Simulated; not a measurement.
**CH5GaO2: single points with varied inputs**

How do the results and run time of CH5GaO2 respond when the settings are drawn wide?

Method: the settings change from run to run; program: unnamed code, Gaussian basis.

**1. The geometry**

The structure was relaxed beforehand with PBE0-D4 in a triple-zeta def2 set.

9 atoms, charge 0, spin multiplicity 1.

Atoms are counted from 1 here; the program's logs count them from 0.

Bond lengths: C1–Ga2 1.941 Å, C1–H5 1.090 Å, C1–H6 1.091 Å, C1–H7 1.091 Å, Ga2–O3 1.791 Å, Ga2–O4 1.791 Å, O3–H8 0.959 Å, O4–H9 0.959 Å. Angles: Ga2–C1–H5 110.5°, Ga2–C1–H6 109.9°, Ga2–C1–H7 110.2°, H5–C1–H6 108.9°, H5–C1–H7 109.4°, H6–C1–H7 107.9°, C1–Ga2–O3 121.3°, C1–Ga2–O4 121.2°, O3–Ga2–O4 117.5°, Ga2–O3–H8 115.4°, Ga2–O4–H9 115.3°.

Geometry (Å):

```
C     0.13948    0.74057   -1.38561
Ga   -0.02230   -0.18041    0.31493
O     0.23788   -1.94754    0.44320
O    -0.43567    0.70675    1.81480
H     0.25976    0.02446   -2.19788
H     1.00530    1.40487   -1.36807
H    -0.74658    1.34990   -1.56884
H     0.14120   -2.31448    1.32362
H    -0.49067    0.16957    2.60696
```

**2. PBE/def2-TZVPD**

This run has relativity set to scalar, high accuracy.

in.yaml reads:

```yaml
crystal:
  periodic: [false, false, false]
  atoms:
    - {symbol: C, position_ang: [0.139485, 0.740573, -1.385607]}
    - {symbol: Ga, position_ang: [-0.022304, -0.180408, 0.314934]}
    - {symbol: O, position_ang: [0.237878, -1.947537, 0.443198]}
    - {symbol: O, position_ang: [-0.435670, 0.706754, 1.814801]}
    - {symbol: H, position_ang: [0.259764, 0.024460, -2.197885]}
    - {symbol: H, position_ang: [1.005296, 1.404870, -1.368073]}
    - {symbol: H, position_ang: [-0.746583, 1.349900, -1.568842]}
    - {symbol: H, position_ang: [0.141200, -2.314485, 1.323616]}
    - {symbol: H, position_ang: [-0.490666, 0.169572, 2.606956]}
basis:
  gaussian: {orbitals: def2-TZVPD}
hamiltonian: {xc: {name: PBE}, pseudopotentials: {relativity: scalar}}
accuracy: high
output: {forces: true}
```

Launch:

```sh
> dft run in.yaml --threads 4 --pin off --events-out ev --progress --plain --max-ram 10444MiB
```

Output, cut to the lines that bear on the results:

```text
Functional definition: PBE
  name "PBE"
  cite "Perdew, Burke & Ernzerhof, Phys. Rev. Lett. 77, 3865 (1996) doi:10.1103/PhysRevLett.77.3865"
  parent pbe
[...]
3505 factors; integrals over basis functions are off by at most 4.4e-9 eV
[...]
mean field -57994.32384097 eV, -2131.2520911911 hartree, gradient 5.1e-8 eV, S^2 0.000000; 0 other end points of the search recorded, 0 dependent functions left out
[...]
reference -57994.32384605 eV, -2131.2520913776 hartree; 29, 29 occupied and 187, 187 virtual orbitals, 3505 factors
Total energy: -57994.32384605 eV, -2131.2520913776 hartree
Relativity: scalar
Atom 0 at     0.139485     0.740573    -1.385607 Å, force    -0.015426    -0.085741     0.160958 eV/Å
Atom 1 at    -0.022304    -0.180408     0.314934 Å, force     0.030813     0.174508    -0.320226 eV/Å
Atom 2 at     0.237878    -1.947537     0.443198 Å, force     0.135389    -0.181726    -0.599295 eV/Å
Atom 3 at    -0.435670     0.706754     1.814801 Å, force    -0.064368     0.606921    -0.191097 eV/Å
Atom 4 at     0.259764     0.024460    -2.197885 Å, force     0.022025    -0.170698    -0.148161 eV/Å
Atom 5 at     1.005296     1.404870    -1.368073 Å, force     0.185123     0.124289     0.034039 eV/Å
Atom 6 at    -0.746583     1.349900    -1.568842 Å, force    -0.195620     0.112063    -0.011057 eV/Å
Atom 7 at     0.141200    -2.314485     1.323616 Å, force    -0.070898    -0.202479     0.582832 eV/Å
Atom 8 at    -0.490666     0.169572     2.606956 Å, force    -0.027039    -0.377137     0.492007 eV/Å
Dipole moment:    -0.002974    -0.027509     0.055265 e Å
```

It took 8 s on 4 threads of Intel Xeon Platinum 8488C, shared host; peak memory 1.1 GiB.

Largest force 0.641 eV/Å, dipole 0.30 D.

**3. wB97X-V/def2-TZVPP**

Edit in.yaml of step 2 so:

```diff
@@ -13,5 +13,3 @@
 basis:
-  gaussian: {orbitals: def2-TZVPD}
-hamiltonian: {xc: {name: PBE}, pseudopotentials: {relativity: scalar}}
-accuracy: high
-output: {forces: true}
+  gaussian: {orbitals: def2-TZVPP}
+hamiltonian: {xc: {name: wB97X-V}}
```

The command is unchanged.

Output, cut to the lines that bear on the results:

```text
Functional definition: wB97X-V
  name "wB97X-V"
  cite "Mardirossian & Head-Gordon, Phys. Chem. Chem. Phys. 16, 9904 (2014) doi:10.1039/C3CP54374A"
  cite "Becke, J. Chem. Phys. 107, 8554 (1997) doi:10.1063/1.475007"
  cite "Vydrov & Van Voorhis, J. Chem. Phys. 133, 244103 (2010) doi:10.1063/1.3521275"
[...]
      + integral(e_c_pw_opposite_spin*poly(b97_u_opposite, cos0, cos1)) + vv10(b, c)
1180 factors; their error is unknown
280 factors; integrals over basis functions are off by at most 8.1e-6 eV
[...]
mean field -57588.40705670 eV, -2116.3349245093 hartree, gradient 2.3e-5 eV, S^2 0.000000; 0 other end points of the search recorded, 0 dependent functions left out
reference -57588.40705474 eV, -2116.3349244375 hartree; 29, 29 occupied and 182, 182 virtual orbitals, 1180 factors
Total energy: -57588.40705474 eV, -2116.3349244375 hartree
```

Wall time 5.5 s (4 threads of Intel Xeon Platinum 8488C, shared host); peak memory 0.51 GiB.

**4. HF/cc-pVDZ**

Edit in.yaml of step 3 so:

```diff
@@ -13,3 +13,4 @@
 basis:
-  gaussian: {orbitals: def2-TZVPP}
-hamiltonian: {xc: {name: wB97X-V}}
+  gaussian: {orbitals: cc-pVDZ}
+hamiltonian: {xc: {name: HF}}
+output: {forces: true}
```

Same command.

Output, cut to the lines that bear on the results:

```text
Functional definition: HF
  name "HF"
  cite "Fock, Z. Phys. 61, 126 (1930) doi:10.1007/BF01340294"
  parent pbe
[...]
927 factors; integrals over basis functions are off by at most 1.2e-3 eV
[...]
mean field -57519.25865363 eV, -2113.7937675671 hartree, gradient 2.7e-5 eV, S^2 0.000000; 0 other end points of the search recorded, 0 dependent functions left out
[...]
reference -57519.25865363 eV, -2113.7937675671 hartree; 29, 29 occupied and 65, 65 virtual orbitals, 927 factors
Total energy: -57519.25865363 eV, -2113.7937675671 hartree
Atom 0 at     0.139485     0.740573    -1.385607 Å, force     0.010262     0.079617    -0.178280 eV/Å
Atom 1 at    -0.022304    -0.180408     0.314934 Å, force    -0.009076    -0.043499     0.090343 eV/Å
Atom 2 at     0.237878    -1.947537     0.443198 Å, force    -0.126353    -0.171345     0.873499 eV/Å
Atom 3 at    -0.435670     0.706754     1.814801 Å, force    -0.009704    -0.640407     0.632005 eV/Å
Atom 4 at     0.259764     0.024460    -2.197885 Å, force     0.006632     0.014150    -0.066728 eV/Å
Atom 5 at     1.005296     1.404870    -1.368073 Å, force     0.035478     0.037276    -0.032320 eV/Å
Atom 6 at    -0.746583     1.349900    -1.568842 Å, force    -0.023301     0.035255    -0.046092 eV/Å
Atom 7 at     0.141200    -2.314485     1.323616 Å, force     0.112652     0.126211    -0.749732 eV/Å
Atom 8 at    -0.490666     0.169572     2.606956 Å, force     0.003410     0.562742    -0.522695 eV/Å
Dipole moment:    -0.010497    -0.072773     0.141638 e Å
```

It took 0.8 s on 4 threads of Intel Xeon Platinum 8488C, shared host.

Largest force 0.900 eV/Å, dipole 0.77 D.

**5. wPBEh/6-31G**

Set apart from the defaults: charge +1, multiplicity 2, relativity set to none.

Edit in.yaml of step 4 so:

```diff
@@ -13,4 +13,6 @@
 basis:
-  gaussian: {orbitals: cc-pVDZ}
-hamiltonian: {xc: {name: HF}}
+  gaussian: {orbitals: 6-31G}
+total_charge: 1
+magnetization: {spin_polarized: true, initial_magnetization: 1}
+hamiltonian: {xc: {name: wPBEh}, pseudopotentials: {relativity: none}}
 output: {forces: true}
```

The command is unchanged.

Output, cut to the lines that bear on the results:

```text
Functional definition: wPBEh
  name "wPBEh"
  cite "Heyd, Scuseria & Ernzerhof, J. Chem. Phys. 118, 8207 (2003) doi:10.1063/1.1564060"
  cite "Krukau, Vydrov, Izmaylov & Scuseria, J. Chem. Phys. 125, 224106 (2006) doi:10.1063/1.2404663"
  cite "Heyd & Scuseria, J. Chem. Phys. 120, 7274 (2004) doi:10.1063/1.1668634"
  cite "Ernzerhof & Perdew, J. Chem. Phys. 109, 3313 (1998) doi:10.1063/1.476928"
  cite "Perdew, Burke & Ernzerhof, Phys. Rev. Lett. 77, 3865 (1996) doi:10.1103/PhysRevLett.77.3865"
  parent pbe
[...]
696 factors; integrals over basis functions are off by at most 3.5e-4 eV
100 factors; integrals over basis functions are off by at most 4.3e-7 eV
[...]
mean field -57558.95293060 eV, -2115.2525053401 hartree, gradient 7.1e-6 eV, S^2 0.767782; 5 other end points of the search recorded, 0 dependent functions left out
[...]
reference -57558.95298122 eV, -2115.2525072003 hartree; 29, 28 occupied and 37, 38 virtual orbitals, 696 factors
Total energy: -57558.95298122 eV, -2115.2525072003 hartree
Atom 0 at     0.139485     0.740573    -1.385607 Å, force     0.013740     0.084440     0.012369 eV/Å
Atom 1 at    -0.022304    -0.180408     0.314934 Å, force     0.287643     1.641229    -3.105978 eV/Å
Atom 2 at     0.237878    -1.947537     0.443198 Å, force    -0.198832    -0.337649    -0.055318 eV/Å
Atom 3 at    -0.435670     0.706754     1.814801 Å, force     0.161311     0.229063     0.263328 eV/Å
Atom 4 at     0.259764     0.024460    -2.197885 Å, force    -0.009468    -0.205427     0.034382 eV/Å
Atom 5 at     1.005296     1.404870    -1.368073 Å, force     0.137747     0.020297     0.128852 eV/Å
Atom 6 at    -0.746583     1.349900    -1.568842 Å, force    -0.162030    -0.005665     0.092481 eV/Å
Atom 7 at     0.141200    -2.314485     1.323616 Å, force     0.323136    -1.382858     0.990731 eV/Å
Atom 8 at    -0.490666     0.169572     2.606956 Å, force    -0.553247    -0.043430     1.639152 eV/Å
Dipole moment:    -0.050505    -0.317356     0.603727 e Å
```

Wall time 5 s (4 threads of Intel Xeon Platinum 8488C, shared host).

Largest force 3.525 eV/Å, ⟨S²⟩ 0.768.

**6. CAM-B3LYP/STO-3G**

Options: atoms shaken by 0.03 Å, D3(BJ) dispersion.

in.yaml reads:

```yaml
crystal:
  periodic: [false, false, false]
  atoms:
    - {symbol: C, position_ang: [0.162439, 0.776260, -1.423638]}
    - {symbol: Ga, position_ang: [-0.021264, -0.168369, 0.289329]}
    - {symbol: O, position_ang: [0.215684, -1.953112, 0.450946]}
    - {symbol: O, position_ang: [-0.475830, 0.725101, 1.844867]}
    - {symbol: H, position_ang: [0.209741, 0.002890, -2.241159]}
    - {symbol: H, position_ang: [1.024027, 1.413827, -1.405125]}
    - {symbol: H, position_ang: [-0.718871, 1.361123, -1.503899]}
    - {symbol: H, position_ang: [0.141470, -2.298860, 1.322193]}
    - {symbol: H, position_ang: [-0.484259, 0.200047, 2.635741]}
basis:
  gaussian: {orbitals: STO-3G}
hamiltonian: {xc: {name: CAM-B3LYP}, dispersion: d3bj}
output: {forces: true}
```

Same command.

Output, cut to the lines that bear on the results:

```text
Functional definition: CAM-B3LYP
  name "CAM-B3LYP"
  cite "Yanai, Tew & Handy, Chem. Phys. Lett. 393, 51 (2004) doi:10.1016/j.cplett.2004.06.011"
  cite "Iikura, Tsuneda, Yanai & Hirao, J. Chem. Phys. 115, 3540 (2001) doi:10.1063/1.1383587"
  cite "Becke, Phys. Rev. A 38, 3098 (1988) doi:10.1103/PhysRevA.38.3098"
  cite "Lee, Yang & Parr, Phys. Rev. B 37, 785 (1988) doi:10.1103/PhysRevB.37.785"
  cite "Vosko, Wilk & Nusair, Can. J. Phys. 58, 1200 (1980) doi:10.1139/p80-159"
[...]
  # Exact exchange under (alpha + beta erf(omega r))/r, Becke's under what is left of 1/r.
[...]
465 factors; integrals over basis functions are off by at most 9.7e-5 eV
164 factors; integrals over basis functions are off by at most 1.5e-6 eV
[...]
mean field -56903.50967791 eV, -2091.1654100791 hartree, gradient 1.6e-5 eV, S^2 0.000000; 2 other end points of the search recorded, 0 dependent functions left out
[...]
Total energy: -56903.61532353 eV, -2091.1692924840 hartree
Atom 0 at     0.162439     0.776260    -1.423638 Å, force    -0.213997    -4.061246     3.005587 eV/Å
Atom 1 at    -0.021264    -0.168369     0.289329 Å, force    -0.016979    -1.420075     1.918886 eV/Å
Atom 2 at     0.215684    -1.953112     0.450946 Å, force    -0.140497     6.147966    -5.090652 eV/Å
Atom 3 at    -0.475830     0.725101     1.844867 Å, force     1.038393     0.766189    -7.166759 eV/Å
Atom 4 at     0.209741     0.002890    -2.241159 Å, force     0.068170     1.273568     0.661731 eV/Å
Atom 5 at     1.024027     1.413827    -1.405125 Å, force     0.735292     0.466216    -0.328548 eV/Å
Atom 6 at    -0.718871     1.361123    -1.503899 Å, force    -1.078007     0.946918    -0.683545 eV/Å
Atom 7 at     0.141470    -2.298860     1.322193 Å, force    -0.483680    -1.316771     4.564031 eV/Å
Atom 8 at    -0.484259     0.200047     2.635741 Å, force     0.091304    -2.802765     3.119270 eV/Å
Dipole moment:    -0.012714    -0.194047     0.344160 e Å
```

It took 0.85 s on 4 threads of Intel Xeon Platinum 8488C, shared host.

Largest force 7.983 eV/Å, dipole 1.90 D.

(Part 1 of 2 ends here.)
